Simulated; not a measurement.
# Sn3C2: what a guessed cell relaxes into, part 2 of 3

The task: take a trial cell of Sn3C2 to zero force and stress.

DFT PBE, scalar-relativistic, plane waves, PAW. The steps go on from the part before.

## Step 3: A loose first relaxation

Contents of input.yaml:

```yaml
crystal:
  lattice:
    - [4.7588494, 0.0, 0.0]
    - [-2.3794247, 4.12128447, 0.0]
    - [0.0, 0.0, 7.46751566]
  atoms:
    - { symbol: Sn, position: [0.33333333, 0.66666667, 0.14544214] }
    - { symbol: Sn, position: [0.0, 0.0, 0.5] }
    - { symbol: Sn, position: [0.66666667, 0.33333333, 0.85455786] }
    - { symbol: C, position: [0.66666667, 0.33333333, 0.25186658] }
    - { symbol: C, position: [0.33333333, 0.66666667, 0.74813342] }
basis:
  ecutwfc: 420
kpoints:
  mp_grid: { grid: [6, 6, 4] }
hamiltonian:
  xc: pbe
scf:
  occupations: { method: gaussian, width: 0.1 }
  lower_state_search: "off"
output:
  forces: true
  stress: true
  eigenvalues: true
relax:
  adjacent_minimum: "off"
  f_tol: 0.04
  max_steps: 70
  cell: { stress_tol: 0.4 }
```

Launch:

```sh
$ dft run input.yaml --threads 1 --pin off --max-ram 2560MiB --backend cpu --events-out ev --progress --plain --runs-dir out
```

The program printed:

```text
Warning: RAYON_NUM_THREADS=1 ignored (pool sized by the plan → 1); use --threads N
Engine: dft, x86_64-unknown-linux-gnu
Pseudopotentials: kind: paw
Pseudopotential: Sn, paw, valence charge 14, recommended cutoff 420 eV (normal), Sn.paw
Pseudopotential: C, paw, valence charge 4, recommended cutoff 420 eV (normal), C.paw
Functional definition: PBE
  parameter kappa = 0.804
  parameter beta = 0.06672455060314922
  exchange = pbe_x(kappa = kappa, mu = beta*pi^2/3)
  correlation = pbe_c(beta = beta)
Crystal: 5 atoms, lattice volume = 146.457 Å³
Basis set: ecut = 420 eV, 2827 PW (Γ), exchange–correlation on 64×64×100 points (8 copies of the dense FFT grid, shifted against one another)
Bands: 30, of which v1, the nominal top of the filled ones, is band 25 counted from 1 (24 counted from 0)
Symmetry: 12 space group operations
Space group: P-3m1 (ITA 164), of the structure as read, at distance tolerance 5.3e-5 Å
k-points: 24 of 144
Non-local potential: Sn, projectors of the file, l = 0: 2, l = 1: 2, l = 2: 2, l = 3: 2
Non-local potential: C, projectors of the file, l = 0: 2, l = 1: 2, l = 2: 1
PAW form: soft (Blöchl's): semilocal exchange-correlation on the pseudo side does not see the compensation charge
PAW one-centre angular grid: Sn, 590 points (default); XC on 64 Gauss nodes
PAW one-centre angular grid: C, 110 points (default); XC on 64 Gauss nodes
Initial density: superposition of atomic densities (neutral atoms: chi_scale 0, normalization atom), corrected by the library's trained network
Initial wavefunctions: pseudopotential atomic-orbital guess
Functional: x = pbe(κ = 0.804, μ = 0.2195149727645171), c = pbe(β = 0.06672455060314922)
SCF iter   1: F=—  HF=-18564.214819 eV  |F-HF|=—  |Δ(HF+E_count)|=         —  Δρ=4.70e-3  dr2=5.85e-2  ethr=1.77e-3  ⟨swp⟩=6.0  Hψ=3012  notcnv=0
preconditioner: auto → LDOS  [metal: Δε(μ)=0.059 eV  Ē_g=16.186 eV  σ=0.100 eV  W_gap=0.31  n_scr=34 (ndim 8)  ℏωp=21.7 eV  f_vac=0.023  D(μ)=2.47/eV (n_scr^D=22)  β→1.0]
SCF iter   2: F=—  HF=-18564.204664 eV  |F-HF|=—  |Δ(HF+E_count)|=   1.02e-2  Δρ=2.26e-3  dr2=7.88e-3  ethr=1.17e-4  ⟨swp⟩=2.8  Hψ=1385  notcnv=0
SCF iter   3: F=—  HF=-18564.202820 eV  |F-HF|=—  |Δ(HF+E_count)|=   1.84e-3  Δρ=3.47e-4  dr2=2.56e-4  ethr=1.58e-5  ⟨swp⟩=2.0  Hψ=1202  notcnv=0
SCF iter   4: F=—  HF=-18564.202757 eV  |F-HF|=—  |Δ(HF+E_count)|=   6.32e-5  Δρ=1.03e-4  dr2=2.03e-5  ethr=5.11e-7  ⟨swp⟩=2.0  Hψ=1202  notcnv=0
SCF iter   5: F=—  HF=-18564.202748 eV  |F-HF|=—  |Δ(HF+E_count)|=   8.50e-6  Δρ=4.03e-5  dr2=3.40e-6  ethr=4.06e-8  ⟨swp⟩=2.0  Hψ=1204  notcnv=0
SCF iter   6: F=—  HF=-18564.202748 eV  |F-HF|=—  |Δ(HF+E_count)|=   7.80e-8  Δρ=9.18e-6  dr2=1.35e-7  ethr=6.80e-9  ⟨swp⟩=2.0  Hψ=1199  notcnv=0
SCF iter   7: F=-18564.202748 eV  HF=-18564.202748 eV  |F-HF|=4.27e-9  |Δ(HF+E_count)|=   4.29e-8  Δρ=2.06e-6  dr2=9.54e-9  ethr=2.00e-10  ⟨swp⟩=6.8  Hψ=3108  notcnv=0
SCF 1 converged in 7 iterations: F = -18564.202748 eV  dr2 = 9.54e-9
relax step   1: F+E_penalty+E_count = -18564.20274845 eV  Δ(F+E_penalty+E_count) = +0.000e0 eV  max|allowed force component| = 5.117e-1 eV/Å  Δτ_max = 0.0000 Å  P = -12.470 GPa  Ω = 146.457 Å³  (7 SCF iters, dr2 threshold 1.00e-7 eV, accepted)
Crystal: 5 atoms, lattice volume = 127.596 Å³
Basis set: ecut = 420 eV, 2479 PW (Γ), exchange–correlation on 64×64×100 points (8 copies of the dense FFT grid, shifted against one another)
Initial density: handed on by an earlier stage of this run
Initial wavefunctions: those handed on with the density
iter 1 solved again at ethr=4.72e-4 eV; its pass at ethr=3.10e-3 eV (dr2=2.36e-1 eV) is discarded
SCF iter   1: F=—  HF=-18565.760128 eV  |F-HF|=—  |Δ(HF+E_count)|=         —  Δρ=9.66e-3  dr2=2.37e-1  ethr=4.72e-4  ⟨swp⟩=1.0  Hψ=4199  notcnv=0
preconditioner: auto → Kerker (q_TF=auto, 2.334 Å⁻¹)  [metal: Δε(μ)=0.030 eV  Ē_g=16.408 eV  σ=0.100 eV  W_gap=0.17  n_scr=22 (ndim 8)  ℏωp=23.2 eV  f_vac=0.008  D(μ)=2.82/eV (n_scr^D=22)]
SCF iter   2: F=—  HF=-18565.726570 eV  |F-HF|=—  |Δ(HF+E_count)|=   3.36e-2  Δρ=4.06e-3  dr2=4.72e-2  ethr=4.72e-4  ⟨swp⟩=2.0  Hψ=832  notcnv=0
SCF iter   3: F=—  HF=-18565.718883 eV  |F-HF|=—  |Δ(HF+E_count)|=   7.69e-3  Δρ=8.23e-4  dr2=1.54e-3  ethr=9.45e-5  ⟨swp⟩=2.0  Hψ=847  notcnv=0
SCF iter   4: F=—  HF=-18565.719072 eV  |F-HF|=—  |Δ(HF+E_count)|=   1.89e-4  Δρ=2.41e-4  dr2=2.17e-4  ethr=3.07e-6  ⟨swp⟩=2.0  Hψ=834  notcnv=0
SCF iter   5: F=—  HF=-18565.719179 eV  |F-HF|=—  |Δ(HF+E_count)|=   1.06e-4  Δρ=1.18e-4  dr2=5.68e-5  ethr=4.33e-7  ⟨swp⟩=2.3  Hψ=1060  notcnv=0
SCF iter   6: F=—  HF=-18565.719208 eV  |F-HF|=—  |Δ(HF+E_count)|=   2.97e-5  Δρ=3.64e-5  dr2=5.63e-6  ethr=1.14e-7  ⟨swp⟩=2.0  Hψ=949  notcnv=0
SCF iter   7: F=—  HF=-18565.719210 eV  |F-HF|=—  |Δ(HF+E_count)|=   1.80e-6  Δρ=1.22e-5  dr2=5.75e-7  ethr=1.13e-8  ⟨swp⟩=2.0  Hψ=965  notcnv=0
SCF iter   8: F=-18565.719210 eV  HF=-18565.719210 eV  |F-HF|=5.29e-9  |Δ(HF+E_count)|=   9.44e-8  Δρ=4.05e-6  dr2=4.93e-8  ethr=1.00e-9  ⟨swp⟩=6.4  Hψ=2867  notcnv=0
SCF 2 converged in 8 iterations: F = -18565.719210 eV  dr2 = 4.93e-8
relax step   2: F+E_penalty+E_count = -18565.71921012 eV  Δ(F+E_penalty+E_count) = -1.516e0 eV  max|allowed force component| = 4.012e-1 eV/Å  Δτ_max = 0.0578 Å  P = -11.484 GPa  Ω = 127.596 Å³  energy of the carried Pulay correction = +9.543e-3 eV  (8 SCF iters, dr2 threshold 5.00e-7 eV, accepted)
Crystal: 5 atoms, lattice volume = 111.159 Å³
Basis set: ecut = 420 eV, 2189 PW (Γ), exchange–correlation on 64×64×100 points (8 copies of the dense FFT grid, shifted against one another)
iter 1 solved again at ethr=5.37e-4 eV; its pass at ethr=3.10e-3 eV (dr2=2.69e-1 eV) is discarded
SCF iter   1: F=—  HF=-18566.939085 eV  |F-HF|=—  |Δ(HF+E_count)|=         —  Δρ=1.15e-2  dr2=2.70e-1  ethr=5.37e-4  ⟨swp⟩=1.0  Hψ=4217  notcnv=0
preconditioner: auto → Kerker (q_TF=auto, 2.388 Å⁻¹)  [metal: Δε(μ)=0.023 eV  Ē_g=16.735 eV  σ=0.100 eV  W_gap=0.13  n_scr=22 (ndim 8)  ℏωp=24.9 eV  f_vac=0.003  D(μ)=3.12/eV (n_scr^D=22)]
SCF iter   2: F=—  HF=-18566.896934 eV  |F-HF|=—  |Δ(HF+E_count)|=   4.22e-2  Δρ=5.09e-3  dr2=5.78e-2  ethr=5.37e-4  ⟨swp⟩=2.0  Hψ=917  notcnv=0
SCF iter   3: F=—  HF=-18566.886255 eV  |F-HF|=—  |Δ(HF+E_count)|=   1.07e-2  Δρ=1.02e-3  dr2=2.67e-3  ethr=1.16e-4  ⟨swp⟩=2.0  Hψ=900  notcnv=0
SCF iter   4: F=—  HF=-18566.886122 eV  |F-HF|=—  |Δ(HF+E_count)|=   1.33e-4  Δρ=3.07e-4  dr2=3.45e-4  ethr=5.35e-6  ⟨swp⟩=2.0  Hψ=841  notcnv=0
SCF iter   5: F=—  HF=-18566.886155 eV  |F-HF|=—  |Δ(HF+E_count)|=   3.34e-5  Δρ=1.53e-4  dr2=6.26e-5  ethr=6.89e-7  ⟨swp⟩=3.0  Hψ=1239  notcnv=0
SCF iter   6: F=—  HF=-18566.886176 eV  |F-HF|=—  |Δ(HF+E_count)|=   2.12e-5  Δρ=4.89e-5  dr2=5.42e-6  ethr=1.25e-7  ⟨swp⟩=2.0  Hψ=933  notcnv=0
SCF iter   7: F=-18566.886179 eV  HF=-18566.886179 eV  |F-HF|=3.51e-8  |Δ(HF+E_count)|=   2.60e-6  Δρ=1.33e-5  dr2=3.51e-7  ethr=1.00e-9  ⟨swp⟩=5.2  Hψ=3500  notcnv=0
SCF 3 converged in 7 iterations: F = -18566.886179 eV  dr2 = 3.51e-7
relax step   3: F+E_penalty+E_count = -18566.88617873 eV  Δ(F+E_penalty+E_count) = -1.167e0 eV  max|allowed force component| = 3.249e-1 eV/Å  Δτ_max = 0.0572 Å  P = -8.408 GPa  Ω = 111.159 Å³  energy of the carried Pulay correction = +1.901e-2 eV  (7 SCF iters, dr2 threshold 5.00e-7 eV, accepted)
[... from here on, the SCF cycles and remarks between the steps are left out ...]
relax step   4: F+E_penalty+E_count = -18567.50748543 eV  Δ(F+E_penalty+E_count) = -6.213e-1 eV  max|allowed force component| = 1.338e-1 eV/Å  Δτ_max = 0.0711 Å  P = -2.287 GPa  Ω = 98.064 Å³  energy of the carried Pulay correction = +2.746e-2 eV  (7 SCF iters, dr2 threshold 5.00e-7 eV, accepted)
relax step   5: F+E_penalty+E_count = -18567.75315314 eV  Δ(F+E_penalty+E_count) = -2.457e-1 eV  max|allowed force component| = 4.665e-2 eV/Å  Δτ_max = 0.0984 Å  P = +4.663 GPa  Ω = 90.920 Å³  energy of the carried Pulay correction = +3.246e-2 eV  (7 SCF iters, dr2 threshold 5.00e-7 eV, accepted)
relax step   6: F+E_penalty+E_count = -18567.93293431 eV  Δ(F+E_penalty+E_count) = -1.798e-1 eV  max|allowed force component| = 3.462e-2 eV/Å  Δτ_max = 0.0261 Å  P = +1.797 GPa  Ω = 94.313 Å³  energy of the carried Pulay correction = +3.004e-2 eV  (6 SCF iters, dr2 threshold 5.00e-7 eV, accepted)
relax step   7: F+E_penalty+E_count = -18568.11766560 eV  Δ(F+E_penalty+E_count) = -1.847e-1 eV  max|allowed force component| = 7.831e-2 eV/Å  Δτ_max = 0.0039 Å  P = +1.138 GPa  Ω = 95.400 Å³  energy of the carried Pulay correction = +2.929e-2 eV  (7 SCF iters, dr2 threshold 5.00e-7 eV, accepted)
relax step   8: F+E_penalty+E_count = -18568.30820666 eV  Δ(F+E_penalty+E_count) = -1.905e-1 eV  max|allowed force component| = 1.746e-1 eV/Å  Δτ_max = 0.0151 Å  P = +2.136 GPa  Ω = 95.298 Å³  energy of the carried Pulay correction = +2.936e-2 eV  (7 SCF iters, dr2 threshold 5.00e-7 eV, accepted)
relax step   9: F+E_penalty+E_count = -18568.47307022 eV  Δ(F+E_penalty+E_count) = -1.649e-1 eV  max|allowed force component| = 3.029e-1 eV/Å  Δτ_max = 0.0705 Å  P = +0.742 GPa  Ω = 97.022 Å³  energy of the carried Pulay correction = +2.817e-2 eV  (7 SCF iters, dr2 threshold 5.00e-7 eV, accepted)
relax step  10: F+E_penalty+E_count = -18568.63183907 eV  Δ(F+E_penalty+E_count) = -1.588e-1 eV  max|allowed force component| = 3.255e-1 eV/Å  Δτ_max = 0.1994 Å  P = -2.061 GPa  Ω = 97.717 Å³  energy of the carried Pulay correction = +2.769e-2 eV  (8 SCF iters, dr2 threshold 5.00e-7 eV, accepted)
relax step  11: F+E_penalty+E_count = -18568.82940320 eV  Δ(F+E_penalty+E_count) = -1.976e-1 eV  max|allowed force component| = 5.215e-1 eV/Å  Δτ_max = 0.1969 Å  P = -0.922 GPa  Ω = 95.676 Å³  energy of the carried Pulay correction = +2.909e-2 eV  (7 SCF iters, dr2 threshold 5.00e-7 eV, accepted)
relax step  12: F+E_penalty+E_count = -18569.01532647 eV  Δ(F+E_penalty+E_count) = -1.859e-1 eV  max|allowed force component| = 3.073e-1 eV/Å  Δτ_max = 0.1958 Å  P = -2.710 GPa  Ω = 93.761 Å³  energy of the carried Pulay correction = +3.043e-2 eV  (7 SCF iters, dr2 threshold 5.00e-7 eV, accepted)
relax step  13: F+E_penalty+E_count = -18569.25539825 eV  Δ(F+E_penalty+E_count) = -2.401e-1 eV  max|allowed force component| = 4.793e-1 eV/Å  Δτ_max = 0.1953 Å  P = -0.444 GPa  Ω = 90.167 Å³  energy of the carried Pulay correction = +3.300e-2 eV  (8 SCF iters, dr2 threshold 5.00e-7 eV, accepted)
relax step  14: F+E_penalty+E_count = -18569.00612789 eV  Δ(F+E_penalty+E_count) = +2.493e-1 eV  max|allowed force component| = 1.666e0 eV/Å  Δτ_max = 0.1949 Å  P = +3.303 GPa  Ω = 86.348 Å³  energy of the carried Pulay correction = +3.581e-2 eV  (7 SCF iters, dr2 threshold 5.00e-7 eV, rejected (line search))
relax step  15: F+E_penalty+E_count = -18569.30724128 eV  Δ(F+E_penalty+E_count) = -5.184e-2 eV  max|allowed force component| = 2.681e-1 eV/Å  Δτ_max = 0.0935 Å  P = -2.177 GPa  Ω = 88.406 Å³  energy of the carried Pulay correction = +3.429e-2 eV  (8 SCF iters, accepted)
relax step  16: F+E_penalty+E_count = -18569.33399810 eV  Δ(F+E_penalty+E_count) = -2.676e-2 eV  max|allowed force component| = 2.937e-2 eV/Å  Δτ_max = 0.0050 Å  P = -0.269 GPa  Ω = 86.532 Å³  energy of the carried Pulay correction = +3.568e-2 eV  (6 SCF iters, dr2 threshold 5.00e-7 eV, accepted)
relax step  17: F+E_penalty+E_count = -18569.34060061 eV  Δ(F+E_penalty+E_count) = -6.603e-3 eV  max|allowed force component| = 2.859e-2 eV/Å  Δτ_max = 0.0132 Å  P = -0.078 GPa  Ω = 86.022 Å³  energy of the carried Pulay correction = +3.606e-2 eV  (5 SCF iters, dr2 threshold 5.00e-7 eV, accepted)
Basis set: ecut = 420 eV, 1659 PW (Γ), exchange–correlation on 48×48×120 points (8 copies of the dense FFT grid, shifted against one another)
Initial wavefunctions: pseudopotential atomic-orbital guess (no wavefunctions were taken with the density)
iter 1 solved again at ethr=2.91e-7 eV; its pass at ethr=3.10e-3 eV (dr2=1.46e-4 eV) is discarded
SCF iter   1: F=—  HF=-18569.339413 eV  |F-HF|=—  |Δ(HF+E_count)|=         —  Δρ=3.41e-4  dr2=1.00e-5  ethr=2.91e-7  ⟨swp⟩=3.0  Hψ=4775  notcnv=0
preconditioner: auto → Kerker (q_TF=auto, 2.492 Å⁻¹)  [metal: Δε(μ)=0.086 eV  Ē_g=17.976 eV  σ=0.100 eV  W_gap=0.43  n_scr=24 (ndim 8)  ℏωp=28.3 eV  f_vac=0.000  D(μ)=2.09/eV (n_scr^D=4)]
SCF iter   2: F=—  HF=-18569.339488 eV  |F-HF|=—  |Δ(HF+E_count)|=   7.50e-5  Δρ=1.83e-4  dr2=2.88e-6  ethr=2.00e-8  ⟨swp⟩=2.0  Hψ=987  notcnv=0
SCF iter   3: F=—  HF=-18569.339517 eV  |F-HF|=—  |Δ(HF+E_count)|=   2.95e-5  Δρ=1.48e-5  dr2=6.31e-8  ethr=5.75e-9  ⟨swp⟩=2.5  Hψ=1139  notcnv=0
SCF iter   4: F=—  HF=-18569.339518 eV  |F-HF|=—  |Δ(HF+E_count)|=   1.72e-7  Δρ=2.57e-6  dr2=7.87e-9  ethr=1.26e-10  ⟨swp⟩=2.0  Hψ=962  notcnv=0
SCF iter   5: F=-18569.339518 eV  HF=-18569.339518 eV  |F-HF|=2.06e-9  |Δ(HF+E_count)|=  3.27e-11  Δρ=8.85e-7  dr2=2.98e-9  ethr=6.40e-12  ⟨swp⟩=5.8  Hψ=2594  notcnv=0
SCF 18 converged in 5 iterations: F = -18569.339518 eV  dr2 = 2.98e-9
relax step  18: F+E_penalty+E_count = -18569.33951756 eV  Δ(F+E_penalty+E_count) = +1.083e-3 eV  max|allowed force component| = 2.990e-2 eV/Å  Δτ_max = 0.0000 Å  P = -0.055 GPa  Ω = 86.022 Å³  stress off target by 1.26e-1 GPa  SCF on the basis re-selected at this cell (its energy is not comparable with the rows above)  (5 SCF iters)
basis re-selected at this cell: Δ(F+E_penalty+E_count) = +1.083e-3 eV, ΔP = +0.022 GPa vs the last step (what re-selecting the basis moved, of the pressure what is left beyond the Pulay correction that the steps carried, after the strain that the cell walked since its last selection, with what the two solves' SCF thresholds leave and, on support functions, any second-order correction that the steps lacked; it is no measure of the basis error at this ecutwfc). The dense FFT grid was sized anew with the basis: this SCF ran on 24×24×60 points, the steps before it on 32×32×50, so part of this shift can come from that change (see relax.cell in the input reference). This SCF's stress stands 1.26e-1 GPa from its target on what of the cell is left free (relax.cell.stress_tol is 4.00e-1 GPa) and its largest allowed force component is 2.99e-2 eV/Å (relax.f_tol is 4.00e-2 eV/Å): within both
SCF converged after 5 iterations
Free energy (F): -18569.339518 eV
Harris-Foulkes:  -18569.339518 eV  (|F-HF|=2.06e-9)
Internal energy: -18569.329083 eV  (E = F + TS)
E sigma→0 (E₀):  -18569.334300 eV
Entropy (-TS):   -0.010435 eV (-2.087 meV/atom)
Fermi energy:    12.276297 eV
--- Per-component energies (eV) ---
  E_band       = -146.753316
  E_kinetic    = 730.497113
  E_local      = -2509.755280  (includes V_loc(G=0)·N_el)
  E_nonlocal   = -41.754272
  E_hartree    = 1581.513529
  E_xc         = -1241.741972
  E_vxc        = -405.031567  (∫ρ·V_xc dr)
  E_paw        = -12610.304615  (= ΣΔE_a)
  E_vpaw       = -1083.737729  (= ΣTr[D̂ρ^β])
  E_aug_tail   = 0.000009  (compensation charges beyond the density's cutoff)
  E_ewald      = -4477.783594
  E_smearing   = -0.010435  (= −TS)
  E_closure    = 0.000000  (closes the sum)
  Σ components = -18569.339518   (vs F -18569.339518, Δ=0.00e0)
--- Forces (eV/Å), atoms counted from 1 ---
  atom   1  Sn     0.00000000    -0.00000000    -0.02989551
  atom   2  Sn     0.00000000    -0.00000000     0.00000000
  atom   3  Sn    -0.00000000     0.00000000     0.02989551
  atom   4  C      0.00000000    -0.00000000    -0.01781470
  atom   5  C      0.00000000     0.00000000     0.01781470
  max |Σ_I F_I| component: 4.63e-17 eV/Å
--- Stress (GPa, compression-positive) ---
       -0.020328      -0.000000       0.000000
        0.000000      -0.020328       0.000000
        0.000000       0.000000      -0.125639
  P = ⅓ Tr σ = -0.0554 GPa (-0.554 kbar)
--- Band table (eV; the first three rows and the last of 24) ---
  k-point 0: bands = ["-9.5355", "-9.5193", "-9.5193", "-9.4682", "-9.4682", "-9.3197", "-9.3197", "-9.3044", "-9.3044", "-9.2884", "-9.2845", "-9.2245", "-9.2245", "-9.1992", "-9.1992", "-2.0437", "-0.4877", "2.6465", "6.8744", "7.7895", "11.4123", "11.4123", "11.6193", "11.6193", "13.3034", "13.7347", "14.8852", "16.8842", "16.8842", "17.7182"]
  k-point 1: bands = ["-9.5355", "-9.5193", "-9.5193", "-9.4674", "-9.4674", "-9.3178", "-9.3178", "-9.3072", "-9.3072", "-9.2880", "-9.2849", "-9.2297", "-9.2297", "-9.1939", "-9.1939", "-2.0069", "-0.6140", "3.0695", "5.6249", "9.1302", "11.4027", "11.4027", "11.6321", "11.6321", "12.2952", "14.1038", "15.2643", "16.7536", "16.7536", "17.8482"]
  k-point 2: bands = ["-9.5356", "-9.5193", "-9.5193", "-9.4666", "-9.4666", "-9.3133", "-9.3133", "-9.3126", "-9.3126", "-9.2874", "-9.2854", "-9.2336", "-9.2336", "-9.1899", "-9.1899", "-1.9656", "-0.7351", "3.9015", "4.4455", "10.6898", "10.8997", "11.3938", "11.3938", "11.6438", "11.6438", "14.1817", "15.6285", "16.6502", "16.6502", "18.1741"]
  k-point 23: bands = ["-9.5525", "-9.5525", "-9.4749", "-9.4632", "-9.4632", "-9.2975", "-9.2931", "-9.2931", "-9.2629", "-9.2629", "-9.2552", "-9.2444", "-9.2187", "-9.1787", "-9.1787", "2.1150", "2.1150", "4.5198", "5.1102", "5.1102", "6.9321", "8.8362", "8.8362", "10.0948", "10.0948", "11.3415", "12.1318", "16.4066", "16.4066", "16.9419"]
--- Relaxed structure (17 steps of the walk, 16 accepted, 1 SCFs on fresh bases) ---
  F+E_penalty+E_count = -18569.33951756 eV   max|allowed force component| = 2.990e-2 eV/Å   (the final SCF, on the basis selected at the relaxed cell)
  cell:  # Å, volume = 86.0216 Å³
    - [3.4543193900889357, -2.3183426132270806e-34, 1.593860546593618e-33]
    - [-1.7271596950444679, 2.991528344602186, -1.4996405325025363e-33]
    - [2.5010622517581968e-33, -1.2732680554405346e-33, 8.324379566695887]
  atoms:
    - { symbol: Sn, position: [0.3333333333333333, 0.6666666666666666, 0.17322711636018484] }
    - { symbol: Sn, position: [2.3181927218579598e-34, -4.595244819994526e-35, 0.5] }
    - { symbol: Sn, position: [0.6666666666666665, 0.3333333333333333, 0.8267728836398152] }
    - { symbol: C, position: [0.6666666666666665, 0.3333333333333333, 0.33171459583663004] }
    - { symbol: C, position: [0.3333333333333333, 0.6666666666666666, 0.66828540416337] }
```

Run time: 3.6 min. Hardware: 1 thread of AMD EPYC (Zen 3), shared host; peak memory 0.45 GiB.

Relaxation path:

```csv
step,E - E(step 1) (eV/cell),largest force component (eV/Å),pressure (GPa),volume (Å³)
1,0.0000,0.5117,-12.47,146.46
2,-1.5165,0.4012,-11.48,127.60
3,-2.6834,0.3249,-8.41,111.16
4,-3.3047,0.1338,-2.29,98.06
5,-3.5504,0.0466,4.66,90.92
6,-3.7302,0.0346,1.80,94.31
7,-3.9149,0.0783,1.14,95.40
8,-4.1055,0.1746,2.14,95.30
9,-4.2703,0.3029,0.74,97.02
10,-4.4291,0.3255,-2.06,97.72
11,-4.6267,0.5215,-0.92,95.68
12,-4.8126,0.3073,-2.71,93.76
13,-5.0527,0.4793,-0.44,90.17
14,-4.8034,1.6659,3.30,86.35
15,-5.1045,0.2681,-2.18,88.41
16,-5.1312,0.0294,-0.27,86.53
17,-5.1379,0.0286,-0.08,86.02
18,-5.1368,0.0299,-0.06,86.02
```

Step 1 is the start. Step 18 repeats the geometry before it on a plane-wave basis chosen anew for that cell, so its energy need not be comparable with the rows above. Step 14 was tried and not accepted.

|  | before | after | change |
| --- | --- | --- | --- |
| a (Å) | 4.759 | 3.454 | -27.4 % |
| b (Å) | 4.759 | 3.454 | -27.4 % |
| c (Å) | 7.468 | 8.324 | +11.5 % |
| volume (Å³/atom) | 29.29 | 17.20 | -41.3 % |
| shortest distance (Å) | 2.860 | 2.391 | -16.4 % |
| space group (0.01 Å) | P-3m1 | P-3m1 | same |

Forces and stress were held to the start's 12 operations: a distortion of lower symmetry was not tested.

[end of part 2 of 3]
